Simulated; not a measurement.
# SiO₂ with one O vacancy: a line through a two-coordinate scan, part 2 of 3

Aim: follow the energy of SiO₂ with one O vacancy (11 atoms in the cell) along one coordinate, path of O10 from its site (0) to the vacancy (1), 2.625 Å, with the other held at shift of O10 across the path, along a normal = 0.900 Å.

DFT PBEsol, scalar-relativistic, plane waves, PAW.

**6. Grid point (0.500, 0.900 Å)**

Input file input.yaml:

```yaml
crystal:
  lattice:
    - [5.0280710349, 0.0, 0.0]
    - [0.0, 5.0280710349, 0.0]
    - [0.0, 0.0, 7.008869821]
  atoms:
    - { symbol: Si, position: [0.2980688287, 0.2980688287, 0.0] }
    - { symbol: Si, position: [0.2019311713, 0.7980688287, 0.25] }
    - { symbol: Si, position: [0.7019311713, 0.7019311713, 0.5] }
    - { symbol: Si, position: [0.7980688287, 0.2019311713, 0.75] }
    - { symbol: O, position: [0.3980463861, 0.7395636057, 0.4283767504] }
    - { symbol: O, position: [0.7604363943, 0.8980463861, 0.6783767504] }
    - { symbol: O, position: [0.6019536139, 0.2604363943, 0.9283767504] }
    - { symbol: O, position: [0.7395636057, 0.3980463861, 0.5716232496] }
    - { symbol: O, position: [0.8980463861, 0.7604363943, 0.3216232496] }
    - { symbol: O, position: [0.2261885796, 0.4034709987, 0.2467830801] }
    - { symbol: O, position: [0.1019536139, 0.2395636057, 0.8216232496] }
basis:
  ecutwfc: 420
kpoints:
  mp_grid: { grid: [4, 4, 4] }
hamiltonian:
  xc: pbesol
  pseudopotentials: { kind: paw, paw: { folder: soft_1 } }
scf:
  occupations: { method: gaussian, width: 0.05 }
output:
  forces: true
  stress: true
  eigenvalues: true
  write_density: true
  write_potential: true
  elf: true
  volumetric_format: npy
```

Command:

```sh
$ dft run input.yaml --threads 4 --pin off --max-ram 8192MiB --backend cpu --events-out ev --progress --plain --runs-dir out
```

The program printed:

```text
Warning: <dir> the record states the generating functional pbe (its physics header spells it `PBE`), which answers neither for hamiltonian.xc's functional nor for the pbesol family's — results may be inconsistent (PPs are generated against a specific XC)
Warning: <dir> the record states the generating functional pbe (its physics header spells it `PBE`), which answers neither for hamiltonian.xc's functional nor for the pbesol family's — results may be inconsistent (PPs are generated against a specific XC)
Warning: RAYON_NUM_THREADS=4 ignored (pool sized by the plan → 4); use --threads N
[... 7 set-up lines as earlier in the session ...]
Crystal: 11 atoms, lattice volume = 177.195 Å³
Basis set: ecut = 420 eV, 3491 PW (Γ), exchange–correlation on 72×72×96 points (8 copies of the dense FFT grid, shifted against one another)
Bands: 40, of which v1, the nominal top of the filled ones, is band 29 counted from 1 (28 counted from 0)
[... 2 set-up lines as earlier in the session ...]
k-points: 36 of 64 (time reversal used)
[... 7 set-up lines as earlier in the session ...]
Initial density: superposition of atomic densities (chi_scale 0.1, normalization cell, long waves kept (reshape's long-wave potential 0.27 eV rms))
[... 2 set-up lines as earlier in the session ...]
SCF iter   1: F=—  HF=-6423.652149 eV  |F-HF|=—  |Δ(HF+E_count)|=         —  Δρ=1.00e-1  dr2=1.72e1  ethr=3.10e-3  ⟨swp⟩=6.9  Hψ=7294  notcnv=0  defer=40
preconditioner: auto → Resta (q_TF=auto, 2.265 Å⁻¹)  ε∞=2.8  [insulator: Δε(μ)=2.446 eV  Ē_g=15.925 eV  σ=0.050 eV  W_gap=1.00  n_scr=36 (ndim 8)  ℏωp=21.2 eV  f_vac=0.108  D(μ)=0.00/eV (n_scr^D=0)  ε∞_Penn≈2.8]
SCF iter   2: F=—  HF=-6419.297657 eV  |F-HF|=—  |Δ(HF+E_count)|=    4.35e0  Δρ=4.03e-2  dr2=1.40e0  ethr=3.10e-3  ⟨swp⟩=4.2  Hψ=3830  notcnv=0  defer=235
SCF iter   3: F=—  HF=-6419.090469 eV  |F-HF|=—  |Δ(HF+E_count)|=   2.07e-1  Δρ=1.86e-2  dr2=4.71e-1  ethr=2.42e-3  ⟨swp⟩=2.2  Hψ=1976  notcnv=0  defer=231
SCF iter   4: F=—  HF=-6419.098061 eV  |F-HF|=—  |Δ(HF+E_count)|=   7.59e-3  Δρ=1.44e-2  dr2=3.37e-1  ethr=8.12e-4  ⟨swp⟩=3.0  Hψ=2339  notcnv=0  defer=231
SCF iter   5: F=—  HF=-6419.044073 eV  |F-HF|=—  |Δ(HF+E_count)|=   5.40e-2  Δρ=1.81e-3  dr2=6.04e-3  ethr=5.81e-4  ⟨swp⟩=3.0  Hψ=2767  notcnv=0  defer=231
SCF iter   6: F=—  HF=-6419.051176 eV  |F-HF|=—  |Δ(HF+E_count)|=   7.10e-3  Δρ=1.10e-3  dr2=1.88e-3  ethr=1.04e-5  ⟨swp⟩=2.0  Hψ=2168  notcnv=0  defer=231
SCF iter   7: F=—  HF=-6419.052001 eV  |F-HF|=—  |Δ(HF+E_count)|=   8.25e-4  Δρ=2.38e-4  dr2=1.51e-4  ethr=3.24e-6  ⟨swp⟩=2.0  Hψ=2051  notcnv=0  defer=231
SCF iter   8: F=—  HF=-6419.052267 eV  |F-HF|=—  |Δ(HF+E_count)|=   2.66e-4  Δρ=7.89e-5  dr2=1.07e-5  ethr=2.60e-7  ⟨swp⟩=2.0  Hψ=1982  notcnv=0  defer=231
SCF iter   9: F=—  HF=-6419.052546 eV  |F-HF|=—  |Δ(HF+E_count)|=   2.80e-4  Δρ=4.27e-5  dr2=2.52e-6  ethr=1.84e-8  ⟨swp⟩=2.0  Hψ=2278  notcnv=0  defer=231
SCF iter  10: F=—  HF=-6419.052548 eV  |F-HF|=—  |Δ(HF+E_count)|=   1.54e-6  Δρ=1.83e-5  dr2=4.84e-7  ethr=4.35e-9  ⟨swp⟩=2.0  Hψ=2180  notcnv=0  defer=231
SCF iter  11: F=-6419.052548 eV  HF=-6419.052548 eV  |F-HF|=8.77e-8  |Δ(HF+E_count)|=   5.38e-7  Δρ=5.16e-6  dr2=4.94e-8  ethr=1.72e-10  ⟨swp⟩=21.2  Hψ=14418  notcnv=0
SCF 1 converged in 11 iterations: F = -6419.052548 eV  dr2 = 4.94e-8
SCF converged after 11 iterations
Free energy (F): -6419.052548 eV
Harris-Foulkes:  -6419.052548 eV  (|F-HF|=8.77e-8)
Internal energy: -6419.052548 eV  (E = F + TS)
E sigma→0 (E₀):  -6419.052548 eV
Fermi energy:    3.898444 eV
--- Per-component energies (eV) ---
  E_band       = -337.569733
  E_kinetic    = 1362.073875
  E_local      = -4169.571076  (includes V_loc(G=0)·N_el)
  E_nonlocal   = 455.438600
  E_hartree    = 1577.514256
  E_xc         = -717.513203
  E_vxc        = -824.806502  (∫ρ·V_xc dr)
  E_paw        = -3094.445646  (= ΣΔE_a)
  E_vpaw       = -315.729195  (= ΣTr[D̂ρ^β])
  E_aug_tail   = 0.005751  (compensation charges beyond the density's cutoff)
  E_ewald      = -1832.928365
  E_core_change = 0.373258  (= ΣΔE_core)
  E_smearing   = -0.000000  (= −TS)
  E_closure    = 0.000000  (closes the sum)
  Σ components = -6419.052548   (vs F -6419.052548, Δ=0.00e0)
--- Forces (eV/Å), atoms counted from 1 ---
  atom   1  Si    -0.87619047    -1.50137087     5.20768329
  atom   2  Si     0.54774507    -1.98474572    -1.37599551
  atom   3  Si    -0.40961826     0.15895845    -0.94940118
  atom   4  Si    -0.46404968    -0.20654402    -1.36465911
  atom   5  O      1.12401937     1.45023227     1.80262751
  atom   6  O      0.22662926     0.40949961     0.68853565
  atom   7  O     -0.72895375     0.66439181     0.61936619
  atom   8  O      0.10572900    -0.31439931     0.64303731
  atom   9  O     -1.02333262     0.90651587     0.56160452
  atom  10  O      0.83087779    -0.31085718    -6.44923486
  atom  11  O      0.66716358     0.72832835     0.61645697
  max |Σ_I F_I| component: 2.08e-5 eV/Å
--- Stress (GPa, compression-positive) ---
        1.844458       0.326727       2.376475
        0.326726      -4.364272       1.677831
        2.376480       1.677830      -7.172631
  P = ⅓ Tr σ = -3.2308 GPa (-32.308 kbar)
--- Band table (eV; the first three rows and the last of 36) ---
  k-point 0: bands = ["-18.8484", "-17.8654", "-17.4027", "-16.9747", "-16.6382", "-16.0570", "-14.5099", "-8.7237", "-7.1335", "-5.7314", "-5.4375", "-4.9001", "-4.1841", "-3.4106", "-2.7748", "-2.2732", "-2.0786", "-1.8718", "-1.7779", "-1.4435", "-1.0960", "-0.8617", "-0.6200", "-0.2999", "0.0614", "0.3128", "0.5160", "1.5097", "1.8644", "5.0773", "6.5061", "7.7730", "8.3458", "8.5374", "9.5724", "9.9592", "10.2351", "10.5058", "10.7346", "11.2524"]
  k-point 1: bands = ["-18.8428", "-17.8853", "-17.4029", "-16.9550", "-16.6379", "-16.0570", "-14.5185", "-8.6934", "-7.1888", "-5.7000", "-5.4334", "-4.9110", "-4.2000", "-3.3443", "-2.7248", "-2.3198", "-2.1082", "-1.9279", "-1.7767", "-1.4685", "-1.0305", "-0.8674", "-0.6510", "-0.3588", "0.0688", "0.3081", "0.5862", "1.4999", "1.9567", "5.0352", "6.3638", "7.7277", "8.4313", "8.5770", "9.6365", "9.9943", "10.2500", "10.5192", "10.8620", "11.2098"]
  k-point 2: bands = ["-18.8371", "-17.9047", "-17.4032", "-16.9358", "-16.6375", "-16.0569", "-14.5272", "-8.6615", "-7.2440", "-5.6699", "-5.4295", "-4.9219", "-4.2152", "-3.2685", "-2.6573", "-2.4004", "-2.1239", "-1.9938", "-1.7755", "-1.4894", "-0.9675", "-0.8336", "-0.7222", "-0.4043", "0.0812", "0.2939", "0.6527", "1.4863", "2.0541", "4.9890", "6.2353", "7.6881", "8.3845", "8.7709", "9.6223", "10.0369", "10.3697", "10.5926", "10.8638", "11.0104"]
  k-point 35: bands = ["-18.3152", "-18.0576", "-17.6019", "-16.9689", "-16.8054", "-16.3486", "-14.4919", "-7.2572", "-6.9319", "-6.5795", "-5.7858", "-4.7754", "-4.1449", "-2.7958", "-2.5592", "-2.5071", "-2.3483", "-2.1995", "-1.8201", "-1.5178", "-1.2408", "-0.8314", "-0.7469", "-0.6059", "-0.3703", "-0.1350", "0.1971", "1.5512", "3.0475", "4.9675", "6.8573", "7.6928", "8.0067", "8.7705", "9.6906", "10.0719", "10.2109", "10.4294", "10.8539", "10.9764"]
```

It took 8.2 s on 4 threads of Arm Neoverse V2, shared host; peak memory 0.53 GiB.

Density in a lattice plane of the grid's cell (edges 5.03 and 7.01 Å, at 0.202 of the third edge), which holds Si and O.

Values in e/Å³, 12 rows by 8 columns:
```
0.06 0.42 1.09 0.50 0.10 0.02 0.02 0.02
0.07 0.90 2.92 0.70 0.07 0.01 0.00 0.01
0.04 0.40 1.06 0.30 0.03 0.01 0.00 0.01
0.01 0.06 0.10 0.05 0.01 0.01 0.01 0.01
0.01 0.01 0.01 0.01 0.01 0.02 0.03 0.02
0.02 0.01 0.01 0.01 0.02 0.09 0.18 0.08
0.05 0.02 0.04 0.08 0.07 0.19 0.42 0.21
0.12 0.05 0.27 1.36 0.70 0.28 0.35 0.26
0.24 0.10 0.80 7.24 2.96 0.47 0.15 0.23
0.28 0.14 0.48 1.89 0.93 0.32 0.33 0.46
0.18 0.20 0.34 0.50 0.25 0.13 0.21 0.25
0.09 0.22 0.26 0.25 0.15 0.06 0.06 0.07
```
Columns run along the first of these edges and rows up along the second, over one cell in 8 and 12 even steps from the bottom left corner. Atoms in the plane (fractional): Si at (0.80, 0.25), O at (0.40, 0.25).

ELF in the same plane.

Ten even steps from ' ' (0.00) to '@' (0.99):
```
..::==++**++++==----::....::====::..
..--**##%%%%##**==::..              
::++##%%%%%%%%##++::..              
--**##%%%%%%%%##++::                
::++##%%%%%%##**==..                
  ::++**####**==::                  
    ..--==--::..                    
                          ..        
                      ..::--::::..  
                    ..::======--::..
            ..        ::======--::..
..      ..======--..  ..--====--::..
::..  ..==########++::..::----::::::
++--  ..++%%%%####%%**--........::==
%%++....++%%##==++%%%%**--..==++++##
@@**::..==####****####**====++##%%@@
@@##==::==**####****====++##%%@@@@@@
@@##**++++**####**==----++%%@@@@@@@@
%%****++----==****++----==##@@@@@@@@
==--==--::::::::====--::--++%%%%%%++
```
Columns run along the first of these edges and rows up along the second, over one cell in 18 and 20 even steps from the bottom left corner. Atoms in the plane (fractional): Si at (0.80, 0.25), O at (0.40, 0.25).

Both are smooth fields of the valence electrons: close to the nuclei they are not physical.

Outside the cores ELF peaks at 0.99 beside Si, off the lines to its neighbours, 1.1 Å from Si; 0.88 beside O, off the lines to its neighbours, 0.6 Å from O.

**7. Variant: ecutwfc 700 eV**

input.yaml: that of step 6 with these lines changed.

```diff
@@ -18,3 +18,3 @@
 basis:
-  ecutwfc: 420
+  ecutwfc: "700 eV"
 kpoints:
@@ -28,7 +28,3 @@
   forces: true
+  eigenvalues: true
   stress: true
-  eigenvalues: true
-  write_density: true
-  write_potential: true
-  elf: true
-  volumetric_format: npy
```

Command:

```sh
$ dft run input.yaml --threads 4 --pin off --max-ram 8192MiB --backend cpu --events-out ev --progress --plain --runs-dir out
```

The program printed:

```text
Warning: <dir> the record states the generating functional pbe (its physics header spells it `PBE`), which answers neither for hamiltonian.xc's functional nor for the pbesol family's — results may be inconsistent (PPs are generated against a specific XC)
Warning: <dir> the record states the generating functional pbe (its physics header spells it `PBE`), which answers neither for hamiltonian.xc's functional nor for the pbesol family's — results may be inconsistent (PPs are generated against a specific XC)
Warning: RAYON_NUM_THREADS=4 ignored (pool sized by the plan → 4); use --threads N
[... 7 set-up lines as earlier in the session ...]
Crystal: 11 atoms, lattice volume = 177.195 Å³
Basis set: ecut = 700 eV, 7467 PW (Γ), exchange–correlation on 90×90×128 points (8 copies of the dense FFT grid, shifted against one another)
Bands: 40, of which v1, the nominal top of the filled ones, is band 29 counted from 1 (28 counted from 0)
[... 2 set-up lines as earlier in the session ...]
k-points: 36 of 64 (time reversal used)
[... 10 set-up lines as earlier in the session ...]
SCF iter   1: F=—  HF=-6423.690503 eV  |F-HF|=—  |Δ(HF+E_count)|=         —  Δρ=1.00e-1  dr2=1.72e1  ethr=3.10e-3  ⟨swp⟩=6.9  Hψ=7385  notcnv=0  defer=35
preconditioner: auto → Resta (q_TF=auto, 2.265 Å⁻¹)  ε∞=2.8  [insulator: Δε(μ)=2.446 eV  Ē_g=15.925 eV  σ=0.050 eV  W_gap=1.00  n_scr=36 (ndim 8)  ℏωp=21.2 eV  f_vac=0.108  D(μ)=0.00/eV (n_scr^D=0)  ε∞_Penn≈2.8]
SCF iter   2: F=—  HF=-6419.331800 eV  |F-HF|=—  |Δ(HF+E_count)|=    4.36e0  Δρ=4.03e-2  dr2=1.40e0  ethr=3.10e-3  ⟨swp⟩=4.4  Hψ=3909  notcnv=0  defer=235
SCF iter   3: F=—  HF=-6419.125287 eV  |F-HF|=—  |Δ(HF+E_count)|=   2.07e-1  Δρ=1.86e-2  dr2=4.71e-1  ethr=2.42e-3  ⟨swp⟩=3.6  Hψ=2490  notcnv=0  defer=36
automatic band count: iteration 3 solves 34 bands in place of 40: the levels show a gap, and the empty bands left out lie too high to hold charge; the band table lists the bands solved (type scf.n_extra_bands for more)
SCF iter   4: F=—  HF=-6419.133567 eV  |F-HF|=—  |Δ(HF+E_count)|=   8.28e-3  Δρ=1.45e-2  dr2=3.39e-1  ethr=8.12e-4  ⟨swp⟩=3.1  Hψ=2307  notcnv=0
automatic band count: iteration 4 solves 33 bands in place of 34: the levels show a gap, and the empty bands left out lie too high to hold charge; the band table lists the bands solved (type scf.n_extra_bands for more)
SCF iter   5: F=—  HF=-6419.079035 eV  |F-HF|=—  |Δ(HF+E_count)|=   5.45e-2  Δρ=1.80e-3  dr2=5.92e-3  ethr=5.84e-4  ⟨swp⟩=3.0  Hψ=2530  notcnv=0
SCF iter   6: F=—  HF=-6419.086147 eV  |F-HF|=—  |Δ(HF+E_count)|=   7.11e-3  Δρ=1.07e-3  dr2=1.76e-3  ethr=1.02e-5  ⟨swp⟩=2.0  Hψ=2142  notcnv=0
SCF iter   7: F=—  HF=-6419.087007 eV  |F-HF|=—  |Δ(HF+E_count)|=   8.59e-4  Δρ=2.31e-4  dr2=1.40e-4  ethr=3.03e-6  ⟨swp⟩=2.0  Hψ=2056  notcnv=0
SCF iter   8: F=—  HF=-6419.087272 eV  |F-HF|=—  |Δ(HF+E_count)|=   2.65e-4  Δρ=7.86e-5  dr2=1.08e-5  ethr=2.41e-7  ⟨swp⟩=2.0  Hψ=1974  notcnv=0
SCF iter   9: F=—  HF=-6419.087367 eV  |F-HF|=—  |Δ(HF+E_count)|=   9.54e-5  Δρ=4.25e-5  dr2=2.50e-6  ethr=1.87e-8  ⟨swp⟩=2.0  Hψ=2221  notcnv=0
SCF iter  10: F=—  HF=-6419.087369 eV  |F-HF|=—  |Δ(HF+E_count)|=   1.64e-6  Δρ=1.88e-5  dr2=5.09e-7  ethr=4.32e-9  ⟨swp⟩=2.0  Hψ=2156  notcnv=0
SCF iter  11: F=-6419.087369 eV  HF=-6419.087369 eV  |F-HF|=9.25e-8  |Δ(HF+E_count)|=   5.47e-7  Δρ=5.36e-6  dr2=5.24e-8  ethr=1.72e-10  ⟨swp⟩=6.8  Hψ=6787  notcnv=0
SCF 1 converged in 11 iterations: F = -6419.087369 eV  dr2 = 5.24e-8
SCF converged after 11 iterations
Free energy (F): -6419.087369 eV
Harris-Foulkes:  -6419.087369 eV  (|F-HF|=9.25e-8)
Internal energy: -6419.087369 eV  (E = F + TS)
E sigma→0 (E₀):  -6419.087369 eV
Fermi energy:    3.898457 eV
--- Per-component energies (eV) ---
  E_band       = -337.560253
  E_kinetic    = 1361.473769
  E_local      = -4169.544358  (includes V_loc(G=0)·N_el)
  E_nonlocal   = 455.964939
  E_hartree    = 1577.527502
  E_xc         = -717.357024
  E_vxc        = -824.606449  (∫ρ·V_xc dr)
  E_paw        = -3094.597621  (= ΣΔE_a)
  E_vpaw       = -315.893729  (= ΣTr[D̂ρ^β])
  E_aug_tail   = 0.000532  (compensation charges beyond the density's cutoff)
  E_ewald      = -1832.928365
  E_core_change = 0.373258  (= ΣΔE_core)
  E_smearing   = -0.000000  (= −TS)
  E_closure    = 0.000000  (closes the sum)
  Σ components = -6419.087369   (vs F -6419.087369, Δ=0.00e0)
--- Forces (eV/Å), atoms counted from 1 ---
  atom   1  Si    -0.87536596    -1.50215355     5.20467964
  atom   2  Si     0.54678042    -1.98564512    -1.37249822
  atom   3  Si    -0.40952570     0.15905913    -0.94914439
  atom   4  Si    -0.46406847    -0.20647786    -1.36450360
  atom   5  O      1.12535421     1.45050982     1.80154553
  atom   6  O      0.22635282     0.41048373     0.68661496
  atom   7  O     -0.72930742     0.66399926     0.61696355
  atom   8  O      0.10602068    -0.31331280     0.64483634
  atom   9  O     -1.02286998     0.90639283     0.56376319
  atom  10  O      0.83080049    -0.31138049    -6.44981052
  atom  11  O      0.66584950     0.72853355     0.61757122
  max |Σ_I F_I| component: 2.06e-5 eV/Å
--- Stress (GPa, compression-positive) ---
        1.816977       0.326353       2.374477
        0.326353      -4.379694       1.677808
        2.374481       1.677808      -7.196887
  P = ⅓ Tr σ = -3.2532 GPa (-32.532 kbar)
--- Band table (eV; the first three rows and the last of 36) ---
  k-point 0: bands = ["-18.8475", "-17.8646", "-17.4018", "-16.9739", "-16.6373", "-16.0562", "-14.5091", "-8.7233", "-7.1331", "-5.7309", "-5.4369", "-4.8996", "-4.1837", "-3.4107", "-2.7749", "-2.2734", "-2.0788", "-1.8718", "-1.7780", "-1.4436", "-1.0962", "-0.8620", "-0.6200", "-0.3001", "0.0612", "0.3126", "0.5157", "1.5093", "1.8644", "5.0773", "6.5060", "7.7727", "8.3455"]
  k-point 1: bands = ["-18.8419", "-17.8845", "-17.4020", "-16.9542", "-16.6370", "-16.0561", "-14.5178", "-8.6930", "-7.1884", "-5.6995", "-5.4328", "-4.9105", "-4.1996", "-3.3444", "-2.7249", "-2.3199", "-2.1084", "-1.9280", "-1.7769", "-1.4686", "-1.0307", "-0.8677", "-0.6511", "-0.3590", "0.0686", "0.3078", "0.5859", "1.4995", "1.9567", "5.0352", "6.3637", "7.7274", "8.4309"]
  k-point 2: bands = ["-18.8362", "-17.9039", "-17.4022", "-16.9350", "-16.6366", "-16.0561", "-14.5264", "-8.6611", "-7.2437", "-5.6695", "-5.4290", "-4.9215", "-4.2148", "-3.2687", "-2.6574", "-2.4006", "-2.1243", "-1.9941", "-1.7758", "-1.4897", "-0.9678", "-0.8340", "-0.7223", "-0.4046", "0.0809", "0.2935", "0.6523", "1.4858", "2.0541", "4.9891", "6.2351", "7.6878", "8.3840"]
  k-point 35: bands = ["-18.3144", "-18.0567", "-17.6011", "-16.9680", "-16.8047", "-16.3478", "-14.4911", "-7.2567", "-6.9314", "-6.5791", "-5.7854", "-4.7749", "-4.1444", "-2.7959", "-2.5595", "-2.5072", "-2.3485", "-2.1997", "-1.8203", "-1.5181", "-1.2410", "-0.8316", "-0.7471", "-0.6062", "-0.3705", "-0.1352", "0.1969", "1.5507", "3.0474", "4.9676", "6.8572", "7.6924", "8.0064"]
```

It took 11 s on 4 threads of Arm Neoverse V2, shared host; peak memory 0.81 GiB.

| run | ending | energy change | pressure (GPa) | gap (eV) | force (eV/Å) | cycles | time |
| --- | --- | --- | --- | --- | --- | --- | --- |
| step 6 | converged | 0 | -3.2 | 1.70 | 6.51 | 11 | 8.2 s |
| variant | converged | -3.2 meV/atom | -3.3 | 1.70 | 6.51 | 11 | 11 s |

Changing the cutoff moves the energy by -3.2 meV/atom. More plane waves (700 against 420 eV) lower the energy, so the reference carries about that much basis error.

**8. Point (0.625, 0.900 Å)**

input.yaml: that of step 6 with these lines changed.

```diff
@@ -15,3 +15,3 @@
     - { symbol: O, position: [0.8980463861, 0.7604363943, 0.3216232496] }
-    - { symbol: O, position: [0.2261885796, 0.4034709987, 0.2467830801] }
+    - { symbol: O, position: [0.223579481, 0.3409709987, 0.2601272678] }
     - { symbol: O, position: [0.1019536139, 0.2395636057, 0.8216232496] }
```

Command:

```sh
$ dft run input.yaml --threads 4 --pin off --max-ram 8192MiB --backend cpu --events-out ev --progress --plain --runs-dir out
```

The program printed, cut to the lines that bear on the results:

```text
[...]
SCF converged after 11 iterations
Free energy (F): -6418.523854 eV
[...]
E sigma→0 (E₀):  -6418.523854 eV
Fermi energy:    3.801810 eV
[...]
--- Forces (eV/Å), atoms counted from 1 ---
  atom   1  Si    -0.85585921    -0.62727074     5.43757404
  atom   2  Si     0.46372524    -1.36135560    -1.39445718
  atom   3  Si    -0.29329922    -0.01991861    -0.71023063
[...]
  atom   5  O      0.61713510     0.91211480     1.10114382
  atom   6  O      0.17503831     0.36760342     0.57667970
  atom   7  O     -0.75783716     0.45488138     0.63752686
  atom   8  O      0.10323112    -0.23970865     0.63744600
[...]
--- Stress (GPa, compression-positive) ---
        0.973670       0.316707       2.104165
        0.316708      -4.868780       0.448595
        2.104171       0.448596      -9.264429
  P = ⅓ Tr σ = -4.3865 GPa (-43.865 kbar)
--- Band table (eV; the first three rows and the last of 36) ---
[...]
```

It took 8.4 s on 4 threads of Arm Neoverse V2, shared host; peak memory 0.52 GiB.

**9. Point (0.750, 0.900 Å)**

input.yaml: that of step 8 with these lines changed.

```diff
@@ -15,3 +15,3 @@
     - { symbol: O, position: [0.8980463861, 0.7604363943, 0.3216232496] }
-    - { symbol: O, position: [0.223579481, 0.3409709987, 0.2601272678] }
+    - { symbol: O, position: [0.2209703824, 0.2784709987, 0.2734714554] }
     - { symbol: O, position: [0.1019536139, 0.2395636057, 0.8216232496] }
```

Command:

```sh
$ dft run input.yaml --threads 4 --pin off --max-ram 8192MiB --backend cpu --events-out ev --progress --plain --runs-dir out
```

The program printed, cut to the lines that bear on the results:

```text
[...]
SCF converged after 11 iterations
Free energy (F): -6418.280857 eV
[...]
E sigma→0 (E₀):  -6418.280857 eV
Fermi energy:    3.620918 eV
[...]
--- Forces (eV/Å), atoms counted from 1 ---
  atom   1  Si    -0.84197045     0.42556465     5.28393546
  atom   2  Si     0.39697510     0.21524623    -1.06832800
  atom   3  Si    -0.19875736    -0.11221884    -0.55062506
[...]
  atom   5  O      0.35039657     0.38145362     0.63455257
  atom   6  O      0.12765370     0.31568591     0.48902191
  atom   7  O     -0.68203674     0.20445177     0.64855918
  atom   8  O      0.10074278    -0.17024315     0.61820482
[...]
--- Stress (GPa, compression-positive) ---
        0.631496       0.271665       2.034745
        0.271665      -6.670398      -0.854331
        2.034751      -0.854332     -10.213171
  P = ⅓ Tr σ = -5.4174 GPa (-54.174 kbar)
--- Band table (eV; the first three rows and the last of 36) ---
[...]
```

Run time: 8.2 s. Hardware: 4 threads of Arm Neoverse V2, shared host; peak memory 0.52 GiB.

(Continued in part 3 of 3.)
